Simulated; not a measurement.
# C2H4F3GaO: a spread of methods and bases

How do the results and run time of C2H4F3GaO respond when the settings are drawn wide?

Program: an electronic-structure code, Gaussian basis. Level of theory: the settings change from run to run. These are calculated values, not measurements.

### 1 The relaxed structure

An earlier PBE0-D4 in a triple-zeta def2 set relaxation fixed the geometry.

SMILES `FC(F)(F)C[O][GaH2]`, 11 atoms, charge 0, spin multiplicity 1.

Atoms are counted from 1 here; the program's logs count them from 0.

Bond lengths: F1–C2 1.333 Å, C2–F3 1.338 Å, C2–F4 1.348 Å, C2–C5 1.516 Å, C5–O6 1.384 Å, C5–H8 1.099 Å, C5–H9 1.096 Å, O6–Ga7 1.801 Å, Ga7–H10 1.552 Å, Ga7–H11 1.560 Å. Angles: F1–C2–F3 107.9°, F1–C2–F4 107.0°, F1–C2–C5 112.6°, F3–C2–F4 107.4°, F3–C2–C5 110.8°, F4–C2–C5 110.9°, C2–C5–O6 111.0°, C2–C5–H8 106.2°, C2–C5–H9 107.0°, O6–C5–H8 113.9°, O6–C5–H9 110.3°, H8–C5–H9 108.0°, C5–O6–Ga7 122.3°, O6–Ga7–H10 112.9°, O6–Ga7–H11 115.1°, H10–Ga7–H11 131.9°.

### 2 wB97X/ANO-RCC-VTZP

Set apart from the defaults: atoms shaken by 0.03 Å.

in.yaml reads:

```yaml
crystal:
  periodic: [false, false, false]
  atoms:
    - {symbol: F, position_ang: [0.431215, -1.022466, 2.028488]}
    - {symbol: C, position_ang: [-0.297129, -1.047461, 0.883300]}
    - {symbol: F, position_ang: [-1.321516, -1.903703, 1.152796]}
    - {symbol: F, position_ang: [0.569427, -1.621245, -0.029632]}
    - {symbol: C, position_ang: [-0.857898, 0.303292, 0.447955]}
    - {symbol: O, position_ang: [0.305116, 1.113895, 0.147892]}
    - {symbol: Ga, position_ang: [1.096405, 1.125567, -1.490262]}
    - {symbol: H, position_ang: [-1.402772, 0.038749, -0.422255]}
    - {symbol: H, position_ang: [-1.362853, 0.768198, 1.257417]}
    - {symbol: H, position_ang: [2.460202, 1.905001, -1.457148]}
    - {symbol: H, position_ang: [0.352595, 0.408277, -2.631673]}
basis:
  gaussian: {orbitals: ANO-RCC-VTZP}
hamiltonian: {xc: {name: wB97X}}
output: {forces: true}
```

Run with:

```sh
> dft run in.yaml --threads 4 --pin off --events-out ev --progress --plain --max-ram 11315MiB
```

The program printed, shortened:

```text
Functional definition: wB97X
  name "wB97X"
  cite "Chai & Head-Gordon, J. Chem. Phys. 128, 084106 (2008) doi:10.1063/1.2834918"
  cite "Becke, J. Chem. Phys. 107, 8554 (1997) doi:10.1063/1.475007"
[...]
  # The coefficients of nought are those of the uniform gas.
[...]
      + exact_x_lr(omega)
[...]
      + integral(e_c_pw_opposite_spin*poly(b97_u_opposite, 1, cos1, cos2, cos3, cos4))
2000 factors; their error is unknown
447 factors; integrals over basis functions are off by at most 6.7e-6 eV
[...]
mean field -65247.34391622 eV, -2397.7956626831 hartree, gradient 5.1e-5 eV, S^2 0.000000; 0 other end points of the search recorded, 0 dependent functions left out
[...]
reference -65247.34384823 eV, -2397.7956601844 hartree; 41, 41 occupied and 238, 238 virtual orbitals, 2000 factors
Total energy: -65247.34384823 eV, -2397.7956601844 hartree
Relativity: scalar
Atom 0 at     0.431215    -1.022466     2.028488 Å, force    -0.431953     0.504528    -0.577639 eV/Å
Atom 1 at    -0.297129    -1.047461     0.883300 Å, force     0.666237    -1.165833     1.479166 eV/Å
Atom 2 at    -1.321516    -1.903703     1.152796 Å, force     0.590662     0.273920    -0.759153 eV/Å
Atom 3 at     0.569427    -1.621245    -0.029632 Å, force    -1.462782     0.623846     0.426131 eV/Å
Atom 4 at    -0.857898     0.303292     0.447955 Å, force     4.074517    -0.296258    -0.461203 eV/Å
Atom 5 at     0.305116     1.113895     0.147892 Å, force    -1.141417    -0.390413    -0.335903 eV/Å
Atom 6 at     1.096405     1.125567    -1.490262 Å, force     0.347850     0.209345     0.537884 eV/Å
Atom 7 at    -1.402772     0.038749    -0.422255 Å, force    -1.171850     0.308538    -0.834518 eV/Å
Atom 8 at    -1.362853     0.768198     1.257417 Å, force    -0.888473     0.179003     0.511893 eV/Å
Atom 9 at     2.460202     1.905001    -1.457148 Å, force    -0.533103    -0.272846    -0.027597 eV/Å
Atom 10 at     0.352595     0.408277    -2.631673 Å, force    -0.049688     0.026171     0.040940 eV/Å
Dipole moment:    -0.205389     0.304440    -0.456557 e Å
```

Wall time 29 s (4 threads of Arm Neoverse V2, shared host); peak memory 1.8 GiB.

Largest force 4.111 eV/Å, dipole 2.81 D.

### 3 SVWN5/STO-3G

Options: multiplicity 3, atoms shaken by 0.03 Å, high accuracy.

in.yaml reads:

```yaml
crystal:
  periodic: [false, false, false]
  atoms:
    - {symbol: F, position_ang: [0.430784, -0.935107, 2.069256]}
    - {symbol: C, position_ang: [-0.268616, -1.013307, 0.947790]}
    - {symbol: F, position_ang: [-1.288805, -1.888845, 1.119332]}
    - {symbol: F, position_ang: [0.572915, -1.637195, 0.011960]}
    - {symbol: C, position_ang: [-0.772572, 0.263044, 0.418495]}
    - {symbol: O, position_ang: [0.302814, 1.126914, 0.129761]}
    - {symbol: Ga, position_ang: [1.080573, 1.132680, -1.449943]}
    - {symbol: H, position_ang: [-1.437182, 0.096481, -0.420694]}
    - {symbol: H, position_ang: [-1.375220, 0.732477, 1.200281]}
    - {symbol: H, position_ang: [2.463452, 1.868083, -1.485588]}
    - {symbol: H, position_ang: [0.358716, 0.410397, -2.513935]}
basis:
  gaussian: {orbitals: STO-3G}
magnetization: {spin_polarized: true, initial_magnetization: 2}
hamiltonian: {xc: {name: SVWN5}}
accuracy: high
```

Same command.

The program printed:

```text
Functional definition: SVWN5
  name "SVWN5"
  cite "Dirac, Proc. Camb. Phil. Soc. 26, 376 (1930) doi:10.1017/S0305004100016108"
  cite "Slater, Phys. Rev. 81, 385 (1951) doi:10.1103/PhysRev.81.385"
  cite "Vosko, Wilk & Nusair, Can. J. Phys. 58, 1200 (1980) doi:10.1139/p80-159"
  exchange = slater_x
  correlation = vwn5_c
1055 factors; integrals over basis functions are off by at most 4.9e-8 eV
mean field evaluation 1: about -62641.4150 eV, gradient 2.6e2 eV
mean field evaluation 2: about -63201.7043 eV, gradient 1.3e2 eV
mean field evaluation 4: about -63683.7742 eV, gradient 7.5e1 eV
mean field evaluation 8: about -63716.1585 eV, gradient 5.1e1 eV
mean field evaluation 16: about -63749.7198 eV, gradient 9.3e0 eV
mean field evaluation 32: about -63748.6710 eV, gradient 1.2e1 eV
mean field evaluation 64: about -63749.8913 eV, gradient 7.7e0 eV
mean field -63750.77154225 eV, -2342.7976423526 hartree, gradient 2.9e-8 eV, S^2 2.001476; 10 other end points of the search recorded, 0 dependent functions left out
reference -63750.77154443 eV, -2342.7976424330 hartree; 42, 40 occupied and 10, 12 virtual orbitals, 1055 factors
Total energy: -63750.77154443 eV, -2342.7976424330 hartree
```

Wall time 2.7 s (4 threads of Arm Neoverse V2, shared host).

⟨S²⟩ 2.001.

### 4 r2SCAN0/aug-pcseg-2

in.yaml reads:

```yaml
crystal:
  periodic: [false, false, false]
  atoms:
    - {symbol: F, position_ang: [0.431841, -0.978397, 2.042291]}
    - {symbol: C, position_ang: [-0.275541, -1.063113, 0.915954]}
    - {symbol: F, position_ang: [-1.299533, -1.895327, 1.135853]}
    - {symbol: F, position_ang: [0.520405, -1.638368, -0.006785]}
    - {symbol: C, position_ang: [-0.772662, 0.286369, 0.436713]}
    - {symbol: O, position_ang: [0.285823, 1.128321, 0.143432]}
    - {symbol: Ga, position_ang: [1.120344, 1.104202, -1.452391]}
    - {symbol: H, position_ang: [-1.432292, 0.084656, -0.419433]}
    - {symbol: H, position_ang: [-1.382808, 0.708623, 1.242875]}
    - {symbol: H, position_ang: [2.452579, 1.899890, -1.448349]}
    - {symbol: H, position_ang: [0.351845, 0.363135, -2.590160]}
basis:
  gaussian: {orbitals: aug-pcseg-2}
hamiltonian: {xc: {name: r2SCAN0}}
```

Same command.

The program printed, shortened:

```text
Functional definition: r2SCAN0
  name "r2SCAN0"
  cite "Bursch, Neugebauer, Ehlert & Grimme, J. Chem. Phys. 156, 134105 (2022) doi:10.1063/5.0086040"
  cite "Furness, Kaplan, Ning, Perdew & Sun, J. Phys. Chem. Lett. 11, 8208 (2020) doi:10.1021/acs.jpclett.0c02405"
  cite "Furness, Kaplan, Ning, Perdew & Sun, J. Phys. Chem. Lett. 11, 9248 (2020) doi:10.1021/acs.jpclett.0c03077"
  parent r2scan
[...]
1908 factors; their error is unknown
[...]
mean field -64713.16472208 eV, -2378.1649393780 hartree, gradient 1.0e-5 eV, S^2 0.000000; 0 other end points of the search recorded, 0 dependent functions left out
reference -64713.16474168 eV, -2378.1649400982 hartree; 41, 41 occupied and 386, 386 virtual orbitals, 1908 factors
Total energy: -64713.16474168 eV, -2378.1649400982 hartree
```

It took 17 s on 4 threads of Arm Neoverse V2, shared host; peak memory 1.6 GiB.

### 5 RPBE/def2-mTZVP

This run has atoms shaken by 0.08 Å, a point charge of 1.00 e beside it.

in.yaml reads:

```yaml
crystal:
  periodic: [false, false, false]
  atoms:
    - {symbol: F, position_ang: [0.445315, -1.009026, 1.958062]}
    - {symbol: C, position_ang: [-0.283250, -1.044479, 1.017056]}
    - {symbol: F, position_ang: [-1.215554, -1.833346, 1.047951]}
    - {symbol: F, position_ang: [0.606248, -1.646024, -0.020018]}
    - {symbol: C, position_ang: [-0.828278, 0.399781, 0.446023]}
    - {symbol: O, position_ang: [0.219195, 1.001575, 0.050599]}
    - {symbol: Ga, position_ang: [1.099719, 1.164955, -1.462263]}
    - {symbol: H, position_ang: [-1.338036, 0.156871, -0.402324]}
    - {symbol: H, position_ang: [-1.422008, 0.708746, 1.350522]}
    - {symbol: H, position_ang: [2.557384, 1.917274, -1.390344]}
    - {symbol: H, position_ang: [0.297905, 0.291060, -2.557588]}
basis:
  gaussian: {orbitals: def2-mTZVP, point_charges: [{charge: 1.00, position_ang: [6.544, 0.002, 0.917]}]}
hamiltonian: {xc: {name: RPBE}}
output: {forces: true}
```

Launched as before.

The program printed, shortened:

```text
Functional definition: RPBE
  name "RPBE"
  cite "Hammer, Hansen & Nørskov, Phys. Rev. B 59, 7413 (1999) doi:10.1103/PhysRevB.59.7413"
  cite "Perdew, Burke & Ernzerhof, Phys. Rev. Lett. 77, 3865 (1996) doi:10.1103/PhysRevLett.77.3865"
[...]
1500 factors; their error is unknown
[...]
mean field -64714.19713243 eV, -2378.2028797584 hartree, gradient 5.7e-5 eV, S^2 0.000000; 0 other end points of the search recorded, 0 dependent functions left out
[...]
reference -64714.19717425 eV, -2378.2028812954 hartree; 41, 41 occupied and 126, 126 virtual orbitals, 1500 factors
Total energy: -64714.19717425 eV, -2378.2028812954 hartree
Atom 0 at     0.445315    -1.009026     1.958062 Å, force     5.310345     0.564555     8.763997 eV/Å
Atom 1 at    -0.283250    -1.044479     1.017056 Å, force    -0.502968     4.094414    -9.967205 eV/Å
Atom 2 at    -1.215554    -1.833346     1.047951 Å, force    -5.997032    -5.183670     1.436026 eV/Å
Atom 3 at     0.606248    -1.646024    -0.020018 Å, force     0.044004     0.442229    -0.508201 eV/Å
Atom 4 at    -0.828278     0.399781     0.446023 Å, force    -1.040636    -4.662731     3.774388 eV/Å
Atom 5 at     0.219195     1.001575     0.050599 Å, force     4.904690     5.162611     0.730527 eV/Å
Atom 6 at     1.099719     1.164955    -1.462263 Å, force     0.726976    -0.361257    -1.553129 eV/Å
Atom 7 at    -1.338036     0.156871    -0.402324 Å, force    -3.158364    -1.111846    -2.032018 eV/Å
Atom 8 at    -1.422008     0.708746     1.350522 Å, force     0.122529     0.922371    -0.694437 eV/Å
Atom 9 at     2.557384     1.917274    -1.390344 Å, force    -0.752501    -0.332778     0.048064 eV/Å
Atom 10 at     0.297905     0.291060    -2.557588 Å, force     0.375970     0.470986     0.004482 eV/Å
Dipole moment:    -0.367759     0.359604    -0.060283 e Å
```

Wall time 2.1 s (4 threads of Arm Neoverse V2, shared host).

Largest force 10.787 eV/Å, dipole 2.49 D.

### 6 wPBEh/def2-TZVPD

in.yaml reads:

```yaml
crystal:
  periodic: [false, false, false]
  atoms:
    - {symbol: F, position_ang: [0.431841, -0.978397, 2.042291]}
    - {symbol: C, position_ang: [-0.275541, -1.063113, 0.915954]}
    - {symbol: F, position_ang: [-1.299533, -1.895327, 1.135853]}
    - {symbol: F, position_ang: [0.520405, -1.638368, -0.006785]}
    - {symbol: C, position_ang: [-0.772662, 0.286369, 0.436713]}
    - {symbol: O, position_ang: [0.285823, 1.128321, 0.143432]}
    - {symbol: Ga, position_ang: [1.120344, 1.104202, -1.452391]}
    - {symbol: H, position_ang: [-1.432292, 0.084656, -0.419433]}
    - {symbol: H, position_ang: [-1.382808, 0.708623, 1.242875]}
    - {symbol: H, position_ang: [2.452579, 1.899890, -1.448349]}
    - {symbol: H, position_ang: [0.351845, 0.363135, -2.590160]}
basis:
  gaussian: {orbitals: def2-TZVPD}
hamiltonian: {xc: {name: wPBEh}}
```

The command is unchanged.

The program printed, shortened:

```text
Functional definition: wPBEh
  name "wPBEh"
  cite "Heyd, Scuseria & Ernzerhof, J. Chem. Phys. 118, 8207 (2003) doi:10.1063/1.1564060"
  cite "Krukau, Vydrov, Izmaylov & Scuseria, J. Chem. Phys. 125, 224106 (2006) doi:10.1063/1.2404663"
  cite "Heyd & Scuseria, J. Chem. Phys. 120, 7274 (2004) doi:10.1063/1.1668634"
  cite "Ernzerhof & Perdew, J. Chem. Phys. 109, 3313 (1998) doi:10.1063/1.476928"
  cite "Perdew, Burke & Ernzerhof, Phys. Rev. Lett. 77, 3865 (1996) doi:10.1103/PhysRevLett.77.3865"
  parent pbe
[...]
1751 factors; their error is unknown
157 factors; integrals over basis functions are off by at most 1.4e-6 eV
[...]
mean field -64702.55003977 eV, -2377.7748569980 hartree, gradient 8.4e-5 eV, S^2 0.000000; 0 other end points of the search recorded, 0 dependent functions left out
reference -64702.55010529 eV, -2377.7748594057 hartree; 41, 41 occupied and 283, 283 virtual orbitals, 1751 factors
Total energy: -64702.55010529 eV, -2377.7748594057 hartree
```

Wall time 7 s (4 threads of Arm Neoverse V2, shared host); peak memory 1.1 GiB.

[end of part 1 of 2]
